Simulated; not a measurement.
# The first electron to leave Cf⁸⁺

Cf⁸⁺ stands in [Rn] 5f4. From which sub-shell is an electron easiest to take? Each removal is a run of its own. The parent's configuration is the lowest that an earlier search found at this level.

Program: a radial shooting solver on a logarithmic mesh, Libxc functionals. Level of theory: scalar-relativistic Kohn-Sham, r2SCAN, spin-polarised, spherical densities, finite nucleus; open shells are filled with parallel spins first. These are calculated values, not measurements, unless marked.

5 further runs of the same task are left out: 1 that didn't finish, 4 set aside as unsound or not needed.

**1. Starting point**

* element: californium (Z = 98)
* charge: +8
* electrons: 90
* configuration: [Rn] 5f4
* nuclear rms radius: 5.8435 fm

Outer shells as boxes (Hund's rule):

Cf⁸⁺
```
[Rn] core
5f [↑ ][↑ ][↑ ][↑ ][  ][  ][  ]
```

In the logs a row gives level, spin channel, occupation and eigenvalue; Etot, Ekin, Encl (electron-nucleus), Eh (Hartree) and Exc are energies, all in hartree; err is the last residual, it the number of iterations.

**2. The parent, Cf⁸⁺**

The parent was computed earlier with the same settings: E = -32901.349005 hartree. Its outer levels (eV):

| level | occupation | energy (eV) |
| --- | --- | --- |
| 5d up | 5 | -259.58 |
| 5d down | 5 | -255.10 |
| 6s up | 1 | -172.53 |
| 6s down | 1 | -169.55 |
| 6p up | 3 | -131.21 |
| 6p down | 3 | -129.25 |
| 5f up | 4 | -126.37 |
| 5f down | 0 | -122.02 |

**3. Remove 5f: [Rn] 5f3**

The run's settings:

```text
Z 98
configuration [Rn] 5f3
relativity scalar-relativistic
functional r2scan,r2scan
spin polarised
nucleus finite rms 5.8435 fm
c 137.035999084
```

The log of the run:

```text
1s      1   1.0000       -4990.14866871
2s      1   1.0000        -962.54919984
2p      1   3.0000        -781.83899087
3s      1   1.0000        -252.91088272
3p      1   3.0000        -203.33008906
3d      1   5.0000        -164.28096699
4s      1   1.0000         -71.38901904
4p      1   3.0000         -55.17551438
4d      1   5.0000         -40.22645238
4f      1   7.0000         -24.96178832
5s      1   1.0000         -20.73679003
5p      1   3.0000         -15.54266306
5d      1   5.0000         -10.36001206
5f      1   3.0000          -5.40793572
6s      1   1.0000          -7.03516081
6p      1   3.0000          -5.46302104
1s      2   1.0000       -4990.14880182
2s      2   1.0000        -962.54916688
2p      2   3.0000        -781.83869723
3s      2   1.0000        -252.88136610
3p      2   3.0000        -203.29880642
3d      2   5.0000        -164.25701238
4s      2   1.0000         -71.37602738
4p      2   3.0000         -55.16754105
4d      2   5.0000         -40.21575345
4f      2   7.0000         -24.93758426
5s      2   1.0000         -20.65285569
5p      2   3.0000         -15.43032376
5d      2   5.0000         -10.23088537
5f      2   0.0000          -5.28231162
6s      2   1.0000          -6.95098201
6p      2   3.0000          -5.40736300
Etot -32896.32409486737
Ekin 39775.44053678793
Encl -83764.19505830304
Eh 11616.132841446433
Exc -523.702414798692
err 8.14987458976439e-06
it 10
```

E − E(parent) = 136.73 eV.

**4. Remove 6p: [Hg] 5f4 6p5**

Settings, as their differences from step 3:

```diff
@@ -1,3 +1,3 @@
 Z 98
-configuration [Rn] 5f3
+configuration [Hg] 5f4 6p5
 relativity scalar-relativistic
```

The log of the run:

```text
1s      1   1.0000       -4989.97306937
2s      1   1.0000        -962.34325566
2p      1   3.0000        -781.63490809
3s      1   1.0000        -252.68303362
3p      1   3.0000        -203.10283099
3d      1   5.0000        -164.05242587
4s      1   1.0000         -71.16820377
4p      1   3.0000         -54.95571910
4d      1   5.0000         -40.00759104
4f      1   7.0000         -24.74206446
5s      1   1.0000         -20.54992858
5p      1   3.0000         -15.37327264
5d      1   5.0000         -10.21258497
5f      1   4.0000          -5.29894129
6s      1   1.0000          -6.97379094
6p      1   3.0000          -5.42220783
1s      2   1.0000       -4989.96908832
2s      2   1.0000        -962.34229511
2p      2   3.0000        -781.63218046
3s      2   1.0000        -252.64344895
3p      2   3.0000        -203.06062870
3d      2   5.0000        -164.01953020
4s      2   1.0000         -71.14793511
4p      2   3.0000         -54.94215322
4d      2   5.0000         -39.99014123
4f      2   7.0000         -24.70703447
5s      2   1.0000         -20.43423454
5p      2   3.0000         -15.22348357
5d      2   5.0000         -10.03849461
5f      2   0.0000          -5.11497297
6s      2   1.0000          -6.81343411
6p      2   2.0000          -5.29151361
Etot -32896.331988473685
Ekin 39774.74614101136
Encl -83780.85983070362
Eh 11633.920973009444
Exc -524.1392717908764
err 6.818773984130822e-06
it 10
```

E − E(parent) = 136.52 eV.

**5. Remove 6s: [Xe] 4f14 5d10 5f4 6s1 6p6**

Settings, as their differences from step 4:

```diff
@@ -1,3 +1,3 @@
 Z 98
-configuration [Hg] 5f4 6p5
+configuration [Xe] 4f14 5d10 5f4 6s1 6p6
 relativity scalar-relativistic
```

The log of the run:

```text
1s      1   1.0000       -4990.05395425
2s      1   1.0000        -962.42092874
2p      1   3.0000        -781.71172144
3s      1   1.0000        -252.76100726
3p      1   3.0000        -203.18066400
3d      1   5.0000        -164.13022075
4s      1   1.0000         -71.24631680
4p      1   3.0000         -55.03368278
4d      1   5.0000         -40.08552225
4f      1   7.0000         -24.82005981
5s      1   1.0000         -20.62503654
5p      1   3.0000         -15.44755743
5d      1   5.0000         -10.28482741
5f      1   4.0000          -5.36161311
6s      1   1.0000          -7.02281697
6p      1   3.0000          -5.45645345
1s      2   1.0000       -4990.04971140
2s      2   1.0000        -962.41886233
2p      2   3.0000        -781.70918361
3s      2   1.0000        -252.71997366
3p      2   3.0000        -203.13724622
3d      2   5.0000        -164.09623545
4s      2   1.0000         -71.22329361
4p      2   3.0000         -55.01687102
4d      2   5.0000         -40.06450539
4f      2   7.0000         -24.78187882
5s      2   1.0000         -20.50677186
5p      2   3.0000         -15.29216165
5d      2   5.0000         -10.09840083
5f      2   0.0000          -5.16556925
6s      2   0.0000          -6.83843745
6p      2   3.0000          -5.33105418
Etot -32894.81896456929
Ekin 39772.00687483383
Encl -83770.28786476658
Eh 11627.484870424156
Exc -524.0228450606962
err 9.368904905848232e-06
it 10
```

E − E(parent) = 177.69 eV.

**6. Remove 5d: [Xe] 4f14 5d9 5f4 6s2 6p6**

The run's settings:

```text
Z 98
configuration [Xe] 4f14 5d9 5f4 6s2 6p6
relativity scalar-relativistic
functional r2scan,r2scan
spin polarised
nucleus finite rms 5.8435 fm
c 137.035999084
```

The log of the run:

```text
1s      1   1.0000       -4990.36025650
2s      1   1.0000        -962.75340592
2p      1   3.0000        -782.04426331
3s      1   1.0000        -253.06680595
3p      1   3.0000        -203.48581844
3d      1   5.0000        -164.44139016
4s      1   1.0000         -71.53237504
4p      1   3.0000         -55.31574499
4d      1   5.0000         -40.36756714
4f      1   7.0000         -25.10247494
5s      1   1.0000         -20.87420074
5p      1   3.0000         -15.67584600
5d      1   5.0000         -10.48109290
5f      1   4.0000          -5.49980114
6s      1   1.0000          -7.08409078
6p      1   3.0000          -5.49517467
1s      2   1.0000       -4990.36041902
2s      2   1.0000        -962.73876989
2p      2   3.0000        -782.03128671
3s      2   1.0000        -253.02350561
3p      2   3.0000        -203.43916504
3d      2   5.0000        -164.39921160
4s      2   1.0000         -71.50441726
4p      2   3.0000         -55.29753897
4d      2   5.0000         -40.34324171
4f      2   7.0000         -25.05799338
5s      2   1.0000         -20.70704713
5p      2   3.0000         -15.46149493
5d      2   4.0000         -10.24683211
5f      2   0.0000          -5.28832111
6s      2   1.0000          -6.95748636
6p      2   3.0000          -5.41617213
Etot -32891.54980569011
Ekin 39770.490194014
Encl -83743.79259247245
Eh 11605.268157624305
Exc -523.515564855961
err 8.79425734977554e-06
it 10
```

E − E(parent) = 266.65 eV.

**7. Summary of results**

| case | final configuration | Δ-SCF (eV) | −ε of the level emptied (eV) |
| --- | --- | --- | --- |
| remove 6p | [Hg] 5f4 6p5 | 136.52 | 129.25 |
| remove 5f | [Rn] 5f3 | 136.73 | 126.37 |
| remove 6s | [Xe] 4f14 5d10 5f4 6s1 6p6 | 177.69 | 169.55 |
| remove 5d | [Xe] 4f14 5d9 5f4 6s2 6p6 | 266.65 | 255.10 |

Removal from 6p costs least (136.52 eV), ahead of 5f (136.73 eV). NIST lists 133 eV (theoretical); its ground configuration differs from the one found lowest here for the ion. Open shells are spherical and high-spin; term and fine-structure splittings are not resolved. Spin-orbit splitting is averaged out at the scalar-relativistic level.

Cost: 5 timed runs behind this needed 0.54 to 0.61 s of wall time each (median 0.56 s), on one thread (processor not recorded).
